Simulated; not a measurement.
# CO on a Si(110) slab cut from the Fd-3m phase: a probe moved over the surface at fixed height, part 2 of 2

A grid of calculations on CO on a Si(110) slab cut from the Fd-3m phase (6 atoms of substrate and one adsorbate in a 1 × 1 cell), to see where the energy is lowest and how it rises around there.

DFT PBE+D3(BJ), scalar-relativistic, plane waves, PAW. Earlier steps stand in the parts before.

## Step 9: Point (0/4, 1/4) of the map's two axes

input.yaml

```yaml
crystal:
  lattice:
    - [3.8333442755, 0.0, 0.0]
    - [0.0, 5.4211674636, 0.0]
    - [0.0, 0.0, 22.8377586337]
  atoms:
    - { symbol: Si, position: [0.5, 0.0, 0.1751485364] }
    - { symbol: Si, position: [0.0, 0.25, 0.1751485364] }
    - { symbol: Si, position: [0.0, 0.5038839981, 0.2568693018] }
    - { symbol: Si, position: [0.5, 0.7461160019, 0.2568693018] }
    - { symbol: Si, position: [0.5, 0.0086033066, 0.3366249183] }
    - { symbol: Si, position: [0.0, 0.2413966934, 0.3366249183] }
    - { symbol: O, position: [0.5, 0.2586033066, 0.472365034] }
    - { symbol: C, position: [0.5, 0.2586033066, 0.5227202382] }
basis:
  ecutwfc: 420
kpoints:
  mp_grid: { grid: [7, 5, 1] }
hamiltonian:
  xc: pbe
  pseudopotentials: { kind: paw, paw: { folder: soft_1 } }
  dispersion: d3bj
scf:
  occupations: { method: gaussian, width: 0.05 }
output:
  forces: true
  eigenvalues: true
efield:
  axis: 3
  dipole_correction: true
  ramp_width: 0.04
```

Run with:

```bash
dft run input.yaml --threads 1 --pin off --max-ram 3072MiB --backend cpu --events-out ev --progress --plain --runs-dir out
```

Output (excerpt; [...] marks lines left out):

```text
[...]
SCF converged after 11 iterations
Free energy (F): -4628.914838 eV
[...]
E sigma→0 (E₀):  -4628.911740 eV
Entropy (-TS):   -0.006198 eV (-0.775 meV/atom)
Fermi energy:    -1.578920 eV
Dipole field:    D = -0.003134 V/Å  (p = -0.008220 e·Å, saw-weighted, corrected)
Work function:   Φ+ = 4.8940 eV   Φ− = 4.8225 eV
Levels:          The Fermi level and band energies are counted from a zero that moves with the ramp; work functions are not
[...]
--- Forces (eV/Å), atoms counted from 1 ---
  atom   1  Si     0.00000000     0.55522802    -0.05392135
  atom   2  Si     0.00000000    -0.55927801    -0.04500431
  atom   3  Si     0.00000000    -0.08788560    -0.00984359
  atom   4  Si     0.00000000     0.09737616    -0.00473593
  atom   5  Si     0.00000000    -0.04210197     0.00955389
  atom   6  Si     0.00000000     0.00428362     0.01267281
  atom   7  O      0.00000000     0.03532721     1.56830557
  atom   8  C      0.00000000    -0.00305466    -1.47697850
[...]
--- Band table (eV; the first three rows and the last of 12) ---
  k-point 0: bands = ["-26.1457", "-13.0145", "-11.4048", "-11.0759", "-9.7005", "-8.7855", "-8.6681", "-8.6193", "-6.3123", "-6.1031", "-4.8782", "-4.7653", "-4.0886", "-2.8130", "-2.2811", "-2.0001", "-1.8939", "-1.3300", "-0.4036", "0.4601", "0.7404", "1.0262", "1.2131", "1.4956", "1.7137"]
[...]
```

It took 17 s on 1 thread of Arm Neoverse V2, shared host; peak memory 0.51 GiB.

From the log: work function 4.89 eV (top face), 4.82 eV (bottom face); dipole along +c -0.008 e·Å per cell.

## Step 10: Grid point (1/4, 0/4) of the map's two axes

input.yaml: that of step 9 with these lines changed.

```diff
@@ -12,4 +12,4 @@
     - { symbol: Si, position: [0.0, 0.2413966934, 0.3366249183] }
-    - { symbol: O, position: [0.5, 0.2586033066, 0.472365034] }
-    - { symbol: C, position: [0.5, 0.2586033066, 0.5227202382] }
+    - { symbol: O, position: [0.75, 0.0086033066, 0.472365034] }
+    - { symbol: C, position: [0.75, 0.0086033066, 0.5227202382] }
 basis:
```

Run with:

```bash
dft run input.yaml --threads 1 --pin off --max-ram 3072MiB --backend cpu --events-out ev --progress --plain --runs-dir out
```

Output (excerpt; [...] marks lines left out):

```text
Warning: RAYON_NUM_THREADS=1 ignored (pool sized by the plan → 1); use --threads N
[...]
[... 5 set-up lines as earlier in the session ...]
[...]
Crystal: 8 atoms, lattice volume = 474.596 Å³
Basis set: ecut = 420 eV, 9275 PW (Γ), exchange–correlation on 54×80×320 points (8 copies of the dense FFT grid, shifted against one another)
Bands: 25, of which v1, the nominal top of the filled ones, is band 17 counted from 1 (16 counted from 0)
Symmetry: 1 space group operations
Space group: P1 (ITA 1), of the structure as read, at distance tolerance 7.8e-5 Å
k-points: 18 of 35 (time reversal used)
[...]
SCF converged after 11 iterations
Free energy (F): -4628.896795 eV
[...]
E sigma→0 (E₀):  -4628.893750 eV
Entropy (-TS):   -0.006090 eV (-0.761 meV/atom)
Fermi energy:    -1.536449 eV
Dipole field:    D = 0.000860 V/Å  (p = 0.002255 e·Å, saw-weighted, corrected)
Work function:   Φ+ = 4.8010 eV   Φ− = 4.8206 eV
Levels:          The Fermi level and band energies are counted from a zero that moves with the ramp; work functions are not
[...]
--- Forces (eV/Å), atoms counted from 1 ---
  atom   1  Si     0.00723373     0.55830939    -0.04751777
  atom   2  Si    -0.00910686    -0.55866571    -0.04946140
  atom   3  Si     0.00487371    -0.10318581    -0.00538622
  atom   4  Si    -0.00607184     0.08723836    -0.01061745
  atom   5  Si    -0.03556670    -0.01152077    -0.06913860
  atom   6  Si     0.01512095     0.04730257     0.03470258
  atom   7  O      0.03203822    -0.01906298     1.61757688
  atom   8  C     -0.00860173    -0.00035382    -1.47013162
[...]
--- Band table (eV; the first three rows and the last of 18) ---
[... band rows left out ...]
[...]
```

Run time: 23 s. Hardware: 1 thread of Arm Neoverse V2, shared host; peak memory 0.56 GiB.

Read from this run: work function 4.80 eV (top face), 4.82 eV (bottom face).

## Step 11: The run at (1/4, 2/4) of the map's two axes

input.yaml: that of step 10 with these lines changed.

```diff
@@ -12,4 +12,4 @@
     - { symbol: Si, position: [0.0, 0.2413966934, 0.3366249183] }
-    - { symbol: O, position: [0.75, 0.0086033066, 0.472365034] }
-    - { symbol: C, position: [0.75, 0.0086033066, 0.5227202382] }
+    - { symbol: O, position: [0.75, 0.5086033066, 0.472365034] }
+    - { symbol: C, position: [0.75, 0.5086033066, 0.5227202382] }
 basis:
```

Run with:

```bash
dft run input.yaml --threads 1 --pin off --max-ram 3072MiB --backend cpu --events-out ev --progress --plain --runs-dir out
```

Output (excerpt; [...] marks lines left out):

```text
[...]
SCF converged after 11 iterations
Free energy (F): -4628.934062 eV
[...]
E sigma→0 (E₀):  -4628.930678 eV
Entropy (-TS):   -0.006769 eV (-0.846 meV/atom)
Fermi energy:    -1.628919 eV
Dipole field:    D = -0.006821 V/Å  (p = -0.017890 e·Å, saw-weighted, corrected)
Work function:   Φ+ = 4.9924 eV   Φ− = 4.8366 eV
Levels:          The Fermi level and band energies are counted from a zero that moves with the ramp; work functions are not
[...]
--- Forces (eV/Å), atoms counted from 1 ---
  atom   1  Si     0.00279317     0.54943868    -0.06000629
  atom   2  Si    -0.00190040    -0.54923275    -0.05777918
  atom   3  Si     0.00063841    -0.07627723     0.00557734
  atom   4  Si     0.00051788     0.08661236     0.00449609
  atom   5  Si    -0.00474985    -0.00172643     0.08332078
  atom   6  Si     0.01681203    -0.02665595     0.01643831
  atom   7  O     -0.01816227     0.02068823     1.52590836
  atom   8  C      0.00408622    -0.00298335    -1.51789429
[...]
--- Band table (eV; the first three rows and the last of 18) ---
  k-point 0: bands = ["-26.0769", "-13.0523", "-11.2814", "-11.1331", "-9.7481", "-8.7287", "-8.7000", "-8.5459", "-6.2481", "-6.1378", "-4.9340", "-4.8184", "-4.1279", "-2.8504", "-2.3360", "-2.0320", "-1.9325", "-1.3528", "-0.4431", "0.4389", "0.7992", "0.9802", "1.2918", "1.4592", "1.6617"]
[...]
```

Run time: 23 s. Hardware: 1 thread of Arm Neoverse V2, shared host; peak memory 0.56 GiB.

This gives work function 4.99 eV (top face), 4.84 eV (bottom face); dipole along +c -0.018 e·Å per cell.

## Step 12: Point (2/4, 3/4) of the map's two axes

input.yaml: that of step 11 with these lines changed.

```diff
@@ -12,4 +12,4 @@
     - { symbol: Si, position: [0.0, 0.2413966934, 0.3366249183] }
-    - { symbol: O, position: [0.75, 0.5086033066, 0.472365034] }
-    - { symbol: C, position: [0.75, 0.5086033066, 0.5227202382] }
+    - { symbol: O, position: [1.0, 0.7586033066, 0.472365034] }
+    - { symbol: C, position: [1.0, 0.7586033066, 0.5227202382] }
 basis:
```

Run with:

```bash
dft run input.yaml --threads 1 --pin off --max-ram 3072MiB --backend cpu --events-out ev --progress --plain --runs-dir out
```

Output (excerpt; [...] marks lines left out):

```text
Warning: RAYON_NUM_THREADS=1 ignored (pool sized by the plan → 1); use --threads N
[...]
[... 5 set-up lines as earlier in the session ...]
[...]
Crystal: 8 atoms, lattice volume = 474.596 Å³
Basis set: ecut = 420 eV, 9275 PW (Γ), exchange–correlation on 54×80×320 points (8 copies of the dense FFT grid, shifted against one another)
Bands: 25, of which v1, the nominal top of the filled ones, is band 17 counted from 1 (16 counted from 0)
[... 2 set-up lines as earlier in the session ...]
k-points: 12 of 35 (time reversal used)
[...]
SCF converged after 11 iterations
Free energy (F): -4628.941806 eV
[...]
E sigma→0 (E₀):  -4628.938399 eV
Entropy (-TS):   -0.006816 eV (-0.852 meV/atom)
Fermi energy:    -1.646998 eV
Dipole field:    D = -0.008592 V/Å  (p = -0.022535 e·Å, saw-weighted, corrected)
Work function:   Φ+ = 5.0325 eV   Φ− = 4.8363 eV
Levels:          The Fermi level and band energies are counted from a zero that moves with the ramp; work functions are not
[...]
--- Forces (eV/Å), atoms counted from 1 ---
  atom   1  Si     0.00000000     0.55030432    -0.05556190
  atom   2  Si     0.00000000    -0.54927891    -0.06238102
  atom   3  Si     0.00000000    -0.08535426     0.00648352
  atom   4  Si     0.00000000     0.07607467     0.00180686
  atom   5  Si     0.00000000     0.01640143     0.04979368
  atom   6  Si     0.00000000    -0.00143883     0.07240113
  atom   7  O      0.00000000    -0.00609215     1.50965247
  atom   8  C      0.00000000    -0.00066323    -1.52212809
[...]
--- Band table (eV; the first three rows and the last of 12) ---
[... band rows left out ...]
[...]
```

Wall time 15 s (1 thread of Arm Neoverse V2, shared host); peak memory 0.51 GiB.

Read from this run: work function 5.03 eV (top face), 4.84 eV (bottom face); dipole along +c -0.023 e·Å per cell.

## Step 13: Point (1/4, 1/4) of the map's two axes

input.yaml: that of step 12 with these lines changed.

```diff
@@ -12,4 +12,4 @@
     - { symbol: Si, position: [0.0, 0.2413966934, 0.3366249183] }
-    - { symbol: O, position: [1.0, 0.7586033066, 0.472365034] }
-    - { symbol: C, position: [1.0, 0.7586033066, 0.5227202382] }
+    - { symbol: O, position: [0.75, 0.2586033066, 0.472365034] }
+    - { symbol: C, position: [0.75, 0.2586033066, 0.5227202382] }
 basis:
```

Run with:

```bash
dft run input.yaml --threads 1 --pin off --max-ram 3072MiB --backend cpu --events-out ev --progress --plain --runs-dir out
```

Output (excerpt; [...] marks lines left out):

```text
[...]
SCF converged after 11 iterations
Free energy (F): -4628.898725 eV
[...]
E sigma→0 (E₀):  -4628.895662 eV
Entropy (-TS):   -0.006126 eV (-0.766 meV/atom)
Fermi energy:    -1.539979 eV
Dipole field:    D = 0.000644 V/Å  (p = 0.001688 e·Å, saw-weighted, corrected)
Work function:   Φ+ = 4.8074 eV   Φ− = 4.8221 eV
Levels:          The Fermi level and band energies are counted from a zero that moves with the ramp; work functions are not
[...]
--- Forces (eV/Å), atoms counted from 1 ---
  atom   1  Si     0.00875780     0.55772688    -0.05034966
  atom   2  Si    -0.00674594    -0.55734826    -0.04820705
  atom   3  Si     0.00567393    -0.08569112    -0.00948912
  atom   4  Si    -0.00433698     0.10309573    -0.00423938
  atom   5  Si    -0.01356906    -0.04545421     0.04305110
  atom   6  Si     0.03591589     0.00580666    -0.07059233
  atom   7  O     -0.03493767     0.02181451     1.61310351
  atom   8  C      0.00932992    -0.00001435    -1.47325406
[...]
--- Band table (eV; the first three rows and the last of 18) ---
  k-point 0: bands = ["-26.1982", "-12.9823", "-11.4561", "-11.0592", "-9.6678", "-8.8345", "-8.6731", "-8.6332", "-6.3674", "-6.0683", "-4.8463", "-4.7322", "-4.0560", "-2.7811", "-2.2470", "-1.9654", "-1.8595", "-1.2977", "-0.3740", "0.4796", "0.7065", "0.9833", "1.2312", "1.5385", "1.7463"]
[...]
```

Wall time 23 s (1 thread of Arm Neoverse V2, shared host); peak memory 0.56 GiB.

From the log: work function 4.81 eV.

## Step 14: All points together

12 points were computed, 4 more follow by symmetry. Energies in meV, from the lowest computed point:

```tsv
position of O7 along the second surface vector, from above Si5 ↓, position of O7 along the first surface vector, from above Si5 →	0/4	1/4	2/4	3/4
3/4	20.4	10.0	0.5	10.0
2/4	0.0	8.3	17.2	8.3
1/4	27.5	43.6	58.9	43.6
0/4	59.3	45.5	30.5	45.5
```

On the same grid, dipole moment (e·Å):

```csv
"position of O7 along the second surface vector, from above Si5 ↓, position of O7 along the first surface vector, from above Si5 →",0/4,1/4,2/4,3/4
3/4,−0.009,−0.017,−0.022,−0.017
2/4,−0.023,−0.018,−0.012,−0.018
1/4,−0.008,0.002,0.015,0.002
0/4,0.014,0.002,−0.007,0.002
```

## Step 15: Summary of results

This closing draws on all 2 parts.

| quantity | value |
| --- | --- |
| lowest point | (0/4, 2/4) of the map's two axes |
| highest computed point | (0/4, 0/4) of the map's two axes, 59.3 meV above the lowest |
| dipole moment (e·Å) | −0.023 at (0/4, 2/4) of the map's two axes to 0.015 at (2/4, 1/4) of the map's two axes; −0.023 at the lowest point |
| time for all points | 3.9 min on 1 thread, shared host |
| step 7, run with ecutwfc 30 meV (against step 6) | refused |

**Reading.** The lowest computed point is at (0/4, 2/4) of the map's two axes. The highest computed point, the top site over a surface Si atom, (0/4, 0/4) of the map's two axes, lies 59.3 meV above the lowest. The host is rigid and the atom is kept to this plane, so wells and barriers of the map are not those of diffusion. Spin polarisation is off in the runs that give these values; a magnetic solution could lie lower.
